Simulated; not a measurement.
**AlInSb2: a line through an energy map**

One line of a two-coordinate grid on AlInSb2 (P-4m2, No. 115; 8 atoms in the cell): slide along a2 is varied, at slide along a1 = 0.2.

Method: DFT PBE, scalar-relativistic, plane waves, PAW.

4 further runs of the same task are left out: 4 set aside as unsound or not needed. Runs told in other sessions of the task aren't counted.

## (1) The system as given

Symmetry: P-4m2, No. 115, tetragonal system. The conventional cell has a = 4.538 Å, b = 4.538 Å, c = 6.431 Å, α = 90.00°, β = 90.00°, γ = 90.00°. Al (site symmetry -4m2) has 4 Sb at 2.72 Å in its first shell of neighbours. Around In (site symmetry -4m2) lie 4 Sb at 2.85 Å. Around Sb (site symmetry 2mm) lie 2 Al at 2.72 Å and 2 In at 2.85 Å.

As a file:

```
CELL_PARAMETERS angstrom
4.53839 0.00000 0.00000
0.00000 4.53839 0.00000
0.00000 0.00000 6.43082
ATOMIC_POSITIONS crystal
Al 0.00000 0.00000 0.00000
In 0.50000 0.50000 0.50000
Sb 0.00000 0.50000 0.23237
Sb 0.50000 0.00000 0.76763
```

It goes back to an entry of the Materials Project, which need not be the stable form.

It is the result of an earlier relaxation at this level (volume 33.11 Å³/atom; gap on the mesh: 0.27 eV).

## (2) Plan of the line

Gamma surface: rigid slide across a plane, one fault a cell; the plane is (0 0 1) of the conventional cell, and the faces at the cut hold Sb and In.

- slide along a1: 10 values from 0.0 to 0.9, periodic
- slide along a2: 10 values from 0.0 to 0.9, periodic

Nothing else is relaxed (rigid halves, spacing across the cut fixed). Energies count from the perfect crystal. Points are written as (first, second).

The two vectors of the plane (Å): (-4.538, 0.000, 0.000); (0.000, -4.538, 0.000).

## (3) Grid point (2/10, 0/10) of the map's two axes

Input file input.yaml:

```yaml
crystal:
  lattice:
    - [-4.5383880829, 0.0, 0.0]
    - [0.0, -4.5383880829, 0.0]
    - [-0.9076776166, 0.0, 12.8616404176]
  atoms:
    - { symbol: Al, position: [0.93662, 0.0, 0.3169] }
    - { symbol: Al, position: [0.83662, 0.0, 0.8169] }
    - { symbol: In, position: [0.48662, 0.5, 0.0669] }
    - { symbol: In, position: [0.38662, 0.5, 0.5669] }
    - { symbol: Sb, position: [-0.1866174558, 0.5, 0.9330872789] }
    - { symbol: Sb, position: [-0.0866174558, 0.5, 0.4330872789] }
    - { symbol: Sb, position: [0.4598574558, 0.0, 0.2007127211] }
    - { symbol: Sb, position: [0.3598574558, 0.0, 0.7007127211] }
basis:
  ecutwfc: 420
kpoints:
  mp_grid: { grid: [7, 7, 3] }
hamiltonian:
  xc: pbe
  pseudopotentials: { kind: paw, paw: { folder: soft_1 } }
scf:
  occupations: { method: gaussian, width: 0.03 }
output:
  forces: true
  stress: true
  eigenvalues: true
```

The run is started by

```sh
dft run input.yaml --threads 2 --pin off --max-ram 4096MiB --backend cpu --events-out ev --progress --plain --runs-dir out
```

Output, shortened:

```text
Warning: RAYON_NUM_THREADS=2 ignored (pool sized by the plan → 2); use --threads N
[...]
Pseudopotentials: kind: paw
Pseudopotential: Al, paw, valence charge 3, recommended cutoff 420 eV (normal), <dir>
Pseudopotential: In, paw, valence charge 13, recommended cutoff 420 eV (normal), <dir>
Pseudopotential: Sb, paw, valence charge 15, recommended cutoff 420 eV (normal), <dir>
Functional definition: PBE
[...]
Crystal: 8 atoms, lattice volume = 264.911 Å³
Basis set: ecut = 420 eV, 5187 PW (Γ), exchange–correlation on 64×64×180 points (8 copies of the dense FFT grid, shifted against one another)
Bands: 56, of which v1, the nominal top of the filled ones, is band 46 counted from 1 (45 counted from 0)
Symmetry: 2 space group operations
Space group: Pm (ITA 6), of the structure as read, at distance tolerance 6.4e-5 Å
k-points: 44 of 147 (time reversal used)
[...]
SCF iter   1: F=—  HF=-38207.672749 eV  |F-HF|=—  |Δ(HF+E_count)|=         —  Δρ=2.45e-2  dr2=1.58e0  ethr=3.10e-3  ⟨swp⟩=8.5  Hψ=10844  notcnv=0
[...]
SCF iter  10: F=-38207.517393 eV  HF=-38207.517393 eV  |F-HF|=3.95e-8  |Δ(HF+E_count)|=   3.95e-7  Δρ=2.10e-6  dr2=2.20e-8  ethr=1.09e-10  ⟨swp⟩=12.0  Hψ=10595  notcnv=0
[...]
SCF converged after 10 iterations
Free energy (F): -38207.517393 eV
[...]
E sigma→0 (E₀):  -38207.517393 eV
Fermi energy:    6.625185 eV
[...]
--- Forces (eV/Å), atoms counted from 1 ---
  atom   1  Al    -0.09871763     0.00000000     0.06141216
  atom   2  Al     0.04838857     0.00000000     0.00321525
  atom   3  In     6.56901094     0.00000000     8.00266784
  atom   4  In    -0.00335071     0.00000000     0.03473471
  atom   5  Sb    -6.98189365     0.00000000    -8.09310924
  atom   6  Sb     0.05597203     0.00000000    -0.03978080
  atom   7  Sb     0.37088354     0.00000000     0.06265246
  atom   8  Sb     0.03971616     0.00000000    -0.03177541
[...]
--- Stress (GPa, compression-positive) ---
        4.686124       0.000000       7.274083
        0.000000      -0.260543       0.000000
        7.274084       0.000000       8.572264
  P = ⅓ Tr σ = 4.3326 GPa (43.326 kbar)
--- Band table (eV; the first three rows and the last of 44) ---
[...]
```

Wall time 14 s (2 threads of Intel Xeon 6975P-C (Granite Rapids), shared host); peak memory 0.81 GiB.

Energy on the map's scale: 2114 mJ/m².

## (4) Point (2/10, 1/10) of the map's two axes

Input file input.yaml:

```yaml
crystal:
  lattice:
    - [-4.5383880829, 0.0, 0.0]
    - [0.0, -4.5383880829, 0.0]
    - [-0.9076776166, -0.4538388083, 12.8616404176]
  atoms:
    - { symbol: Al, position: [0.93662, -0.03169, 0.3169] }
    - { symbol: Al, position: [0.83662, -0.08169, 0.8169] }
    - { symbol: In, position: [0.48662, 0.49331, 0.0669] }
    - { symbol: In, position: [0.38662, 0.44331, 0.5669] }
    - { symbol: Sb, position: [-0.1866174558, 0.4066912721, 0.9330872789] }
    - { symbol: Sb, position: [-0.0866174558, 0.4566912721, 0.4330872789] }
    - { symbol: Sb, position: [0.4598574558, -0.0200712721, 0.2007127211] }
    - { symbol: Sb, position: [0.3598574558, -0.0700712721, 0.7007127211] }
basis:
  ecutwfc: 420
kpoints:
  mp_grid: { grid: [7, 7, 3] }
hamiltonian:
  xc: pbe
  pseudopotentials: { kind: paw, paw: { folder: soft_1 } }
scf:
  occupations: { method: gaussian, width: 0.03 }
output:
  forces: true
  stress: true
  eigenvalues: true
```

The run is started by

```sh
dft run input.yaml --threads 2 --pin off --max-ram 4096MiB --backend cpu --events-out ev --progress --plain --runs-dir out
```

Output, shortened:

```text
Warning: RAYON_NUM_THREADS=2 ignored (pool sized by the plan → 2); use --threads N
[...]
[... 5 set-up lines as earlier in the session ...]
[...]
Crystal: 8 atoms, lattice volume = 264.911 Å³
Basis set: ecut = 420 eV, 5201 PW (Γ), exchange–correlation on 64×64×180 points (8 copies of the dense FFT grid, shifted against one another)
Bands: 56, of which v1, the nominal top of the filled ones, is band 46 counted from 1 (45 counted from 0)
Symmetry: 1 space group operations
Space group: P1 (ITA 1), of the structure as read, at distance tolerance 6.4e-5 Å
k-points: 74 of 147 (time reversal used)
[...]
SCF iter  10: F=-38207.867341 eV  HF=-38207.867341 eV  |F-HF|=4.97e-9  |Δ(HF+E_count)|=   9.89e-8  Δρ=1.98e-6  dr2=3.16e-8  ethr=1.09e-10  ⟨swp⟩=12.9  Hψ=17805  notcnv=0
[...]
SCF converged after 10 iterations
Free energy (F): -38207.867341 eV
[...]
E sigma→0 (E₀):  -38207.867341 eV
Fermi energy:    6.628739 eV
[...]
--- Forces (eV/Å), atoms counted from 1 ---
  atom   1  Al    -0.09527940     0.10399198     0.07525544
  atom   2  Al     0.05863045     0.15881140    -0.02295645
  atom   3  In     5.40688782    -1.57078057     6.49681255
  atom   4  In    -0.00264450     0.05315556     0.03951562
  atom   5  Sb    -5.82254665     1.30679621    -6.59189136
  atom   6  Sb     0.05558385    -0.01091279    -0.04609431
  atom   7  Sb     0.36182043     0.07921012     0.08444865
  atom   8  Sb     0.03755490    -0.12027576    -0.03507004
[...]
--- Stress (GPa, compression-positive) ---
        3.795690      -1.268267       6.049059
       -1.268267       0.132737      -0.965909
        6.049059      -0.965909       7.128770
  P = ⅓ Tr σ = 3.6857 GPa (36.857 kbar)
--- Band table (eV; the first three rows and the last of 74) ---
[...]
```

It took 25 s on 2 threads of Intel Xeon 6975P-C (Granite Rapids), shared host; peak memory 1 GiB.

On the map this point reads 1841 mJ/m².

## (5) Grid point (2/10, 2/10) of the map's two axes

Input file input.yaml:

```yaml
crystal:
  lattice:
    - [-4.5383880829, 0.0, 0.0]
    - [0.0, -4.5383880829, 0.0]
    - [-0.9076776166, -0.9076776166, 12.8616404176]
  atoms:
    - { symbol: Al, position: [0.93662, -0.06338, 0.3169] }
    - { symbol: Al, position: [0.83662, -0.16338, 0.8169] }
    - { symbol: In, position: [0.48662, 0.48662, 0.0669] }
    - { symbol: In, position: [0.38662, 0.38662, 0.5669] }
    - { symbol: Sb, position: [-0.1866174558, 0.3133825442, 0.9330872789] }
    - { symbol: Sb, position: [-0.0866174558, 0.4133825442, 0.4330872789] }
    - { symbol: Sb, position: [0.4598574558, -0.0401425442, 0.2007127211] }
    - { symbol: Sb, position: [0.3598574558, -0.1401425442, 0.7007127211] }
basis:
  ecutwfc: 420
kpoints:
  mp_grid: { grid: [7, 7, 3] }
hamiltonian:
  xc: pbe
  pseudopotentials: { kind: paw, paw: { folder: soft_1 } }
scf:
  occupations: { method: gaussian, width: 0.03 }
output:
  forces: true
  stress: true
  eigenvalues: true
```

The run is started by

```sh
dft run input.yaml --threads 2 --pin off --max-ram 4096MiB --backend cpu --events-out ev --progress --plain --runs-dir out
```

Output, shortened:

```text
[...]
SCF converged after 9 iterations
Free energy (F): -38208.504549 eV
[...]
E sigma→0 (E₀):  -38208.504549 eV
Fermi energy:    6.642479 eV
[...]
--- Forces (eV/Å), atoms counted from 1 ---
  atom   1  Al    -0.08724691     0.19424961     0.11535805
  atom   2  Al     0.08497888     0.30818993    -0.10179842
  atom   3  In     3.04049772    -1.54636924     3.40366010
  atom   4  In    -0.00165888     0.09957090     0.05145602
  atom   5  Sb    -3.46179738     1.07546617    -3.52207579
  atom   6  Sb     0.05551057    -0.02396310    -0.06264257
  atom   7  Sb     0.34004491     0.11625071     0.16058785
  atom   8  Sb     0.02966361    -0.22338859    -0.04454909
[...]
--- Stress (GPa, compression-positive) ---
        2.032754      -1.212354       3.559189
       -1.212354       0.471484      -0.462514
        3.559189      -0.462514       4.306496
  P = ⅓ Tr σ = 2.2702 GPa (22.702 kbar)
--- Band table (eV; the first three rows and the last of 74) ---
[...]
```

Wall time 24 s (2 threads of Intel Xeon 6975P-C (Granite Rapids), shared host); peak memory 1 GiB.

That is 1346 mJ/m² from the zero.

## (6) Changed: lower_state_search standard, ecutwfc left out

Edit input.yaml of step 5 so:

```diff
@@ -14,4 +14,2 @@
     - { symbol: Sb, position: [0.3598574558, -0.1401425442, 0.7007127211] }
-basis:
-  ecutwfc: 420
 kpoints:
@@ -23,5 +21,6 @@
   occupations: { method: gaussian, width: 0.03 }
+  lower_state_search: standard
 output:
   forces: true
+  eigenvalues: true
   stress: true
-  eigenvalues: true
```

The run is started by

```sh
dft run input.yaml --threads 2 --pin off --max-ram 4096MiB --backend cpu --events-out ev --progress --plain --runs-dir out
```

Output, shortened:

```text
Warning: RAYON_NUM_THREADS=2 ignored (pool sized by the plan → 2); use --threads N
[...]
[... 5 set-up lines as earlier in the session ...]
[...]
Crystal: 8 atoms, lattice volume = 264.911 Å³
Basis set: ecut = 420 eV, 5191 PW (Γ), exchange–correlation on 64×64×180 points (8 copies of the dense FFT grid, shifted against one another)
Bands: 56, of which v1, the nominal top of the filled ones, is band 46 counted from 1 (45 counted from 0)
[... 2 set-up lines as earlier in the session ...]
k-points: 74 of 147 (time reversal used)
[...]
SCF iter   9: F=-38208.504549 eV  HF=-38208.504549 eV  |F-HF|=1.32e-7  |Δ(HF+E_count)|=   3.87e-6  Δρ=4.86e-6  dr2=9.10e-8  ethr=1.09e-10  ⟨swp⟩=11.7  Hψ=22344  notcnv=0
[...]
SCF converged after 9 iterations
Free energy (F): -38208.504549 eV
[...]
E sigma→0 (E₀):  -38208.504549 eV
Fermi energy:    6.642479 eV
[...]
--- Forces (eV/Å), atoms counted from 1 ---
  atom   1  Al    -0.08724691     0.19424961     0.11535805
  atom   2  Al     0.08497888     0.30818993    -0.10179842
  atom   3  In     3.04049772    -1.54636924     3.40366010
  atom   4  In    -0.00165888     0.09957090     0.05145602
  atom   5  Sb    -3.46179738     1.07546617    -3.52207579
  atom   6  Sb     0.05551057    -0.02396310    -0.06264257
  atom   7  Sb     0.34004491     0.11625071     0.16058785
  atom   8  Sb     0.02966361    -0.22338859    -0.04454909
[...]
--- Stress (GPa, compression-positive) ---
        2.032754      -1.212354       3.559189
       -1.212354       0.471484      -0.462514
        3.559189      -0.462514       4.306496
  P = ⅓ Tr σ = 2.2702 GPa (22.702 kbar)
--- Band table (eV; the first three rows and the last of 74) ---
[...]
```

Run time: 25 s. Hardware: 2 threads of Intel Xeon 6975P-C (Granite Rapids), shared host; peak memory 1 GiB.

| run | ending | energy change | pressure (GPa) | gap (eV) | force (eV/Å) | cycles | time |
| --- | --- | --- | --- | --- | --- | --- | --- |
| step 5 | converged | 0 | 2.3 | 0.25 | 5.05 | 9 | 24 s |
| variant | converged | 0.0 meV/atom | 2.3 | 0.25 | 5.05 | 9 | 25 s |

The changed input (search for lower states) leaves the energy the same to the digits printed.

(Continued in part 2 of 2.)
